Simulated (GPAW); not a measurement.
Runs of GPAW 26.7.0 on YCuF5. It takes space group Immm (No. 71, orthorhombic). Conventional cell: a = 4.232 Å, b = 6.951 Å, c = 8.067 Å, α = 90.00°, β = 90.00°, γ = 90.00°. Y (site symmetry mmm) has 6 F at 2.12 to 2.21 Å as nearest neighbours. Cu (site symmetry mmm) is surrounded by 2 F at 1.82 Å. F (site symmetry mmm) has 2 Y at 2.12 Å as nearest neighbours. Around F (site symmetry mm2) lie 1 Cu at 1.82 Å. Around F (site symmetry m2m) lie 1 Y at 2.18 Å and 2 Cu at 2.48 Å. The cell comes from a database or a generator and needn't be the stable form of this composition.

```csv
task,level,potentials or basis,k mesh,cutoff (eV),maxiter,convergence,band path,band points,gap on the mesh (eV),pressure (GPa),largest force (eV/Å)
single point,LDA,"the program's PAW data sets (release 1.2.1) made for this functional, pw",5 × 5 × 5,600,120,default,-,-,none,(a),(b)
band structure,PBE,"GPAW PAW data sets (gpaw-data 1.2.1), pw",5 × 5 × 5,800,150,-,"GXLTWRX1ZGYSW,L1Y,Y1Z",100,-,-1.7,0.31
band structure,LDA,"the program's PAW data sets (release 1.2.1) made for this functional, pw",5 × 5 × 5,800,150,-,"GXLTWRX1ZGYSW,L1Y,Y1Z",100,-,-8.3,0.18
single point,PBEsol,"PAW data sets generated in the run's folder for this functional, pw",7 × 7 × 7,800,150,-,-,-,none,-4.6,0.18
band structure,PBEsol,"PAW data sets generated in the run's folder for this functional, pw",5 × 5 × 5,800,150,-,"GXLTWRX1ZGYSW,L1Y,Y1Z",100,-,-4.6,0.18
single point,PBE,"GPAW PAW data sets (gpaw-data 1.2.1), pw",5 × 5 × 5,600,120,default,-,-,none,-0.5,0.31
```

Alike in all rows: no spin polarisation; cell as given; smearing fermi-dirac 0.05 eV.

**Question.** Fill in the values left out.

**Answer.** (a) -7.1; (b) 0.17.

Caveats: with this Cu data set, volumes or pressures lay over 1.5 % or 2 GPa off other programs in two to four cells of ten; an odd number of electrons without spin polarisation forces a metal; a magnetic or distorted state may lie lower; the run has no spin polarisation; semilocal functionals often make such compounds metallic where correlation or magnetic order opens a gap, which also shifts bond lengths; the cutoff is short for stress and forces, so pressures can be off by a GPa or more (some runs).

A k mesh can miss the band edges, and the runs leave out spin-orbit coupling on Y.

A gap of «none» marks a metal or a gap under the smearing width.

Not every run made on this cell is shown here.

Wall times with 7 atoms in the input: LDA single point, 3 min; PBE single point, 3 min; PBEsol single point, 6.9 min; LDA band structure, 10 min; PBEsol band structure, 10 min; PBE band structure, 13 min. They ran on one thread of various Arm Neoverse and Intel Xeon processors. This isn't a like-for-like benchmark. The hosts were shared, so the times are rough.
